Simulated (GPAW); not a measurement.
Runs of GPAW 26.7.0 on Tl. All rows change the cell; the cell of one of them follows. The cell holds a slab with vacuum, 3 atoms: a = 3.456 Å, b = 3.456 Å, c = 20.525 Å, α = 90.00°, β = 90.00°, γ = 120.00°. 

```csv
task,level,potentials or basis,cell,cutoff (eV),bias,tip height,symmetry,optimizer,fmax,grid spacing,gap on the mesh (eV),largest force (eV/Å),work function (eV)
stm,PBE,"GPAW PAW data sets (gpaw-data 1.2.1), pw","the (0 0 1) slab of Tl, cut from the database cell, not relaxed",450,-1,4,point_group=False,-,-,-,none,0.13,3.70
single point,RPBE,"the program's PAW data sets (release 1.2.1) made for this functional, lcao:dzp","the (0 0 1) slab of Tl, cut from the database cell, not relaxed",-,-,-,-,-,-,0.16 Å,none,0.29,3.51
single point,PBE,"GPAW PAW data sets (gpaw-data 1.2.1), pw","the (0 0 1) slab of Tl, cut from the database cell, not relaxed",450,-,-,-,-,-,-,none,0.13,3.70
relaxation of the atoms,revPBE+D3(BJ)+ATM,"the program's PAW data sets (release 1.2.1) made for this functional, pw","atoms relaxed from: the (0 0 1) slab of Tl, cut from the database cell, not relaxed",450,-,-,-,GPMin,0.02 eV/Å,-,none,-,(a)
```

Alike in all rows: no spin polarisation; k mesh 9 × 9 × 1; smearing fermi-dirac 0.05 eV.

Fill in the values left out.

(a) 3.48.

Caveats: the real-space grid adds noise to forces (some runs); the basis of atomic orbitals isn't converged, which shifts pressures, moduli and gaps (some runs); the cutoff is short for stress and forces, so pressures can be off by a GPa or more (some runs); the real-space grid changes only in steps as the cell moves (some runs).

A k mesh can miss the band edges, and the runs leave out spin-orbit coupling on Tl.

A gap of «none» marks a metal or a gap under the smearing width.

Timing: 4 timed runs behind this (inputs of 3 atoms) took 33 s to 2.7 min of wall time each, on one thread of Arm Neoverse V2. Of these: PBE single point, 33 s; RPBE single point, 1.9 min. The times give a sense of scale, and aren't a controlled comparison. The hosts were shared with other jobs, which can slow a run.
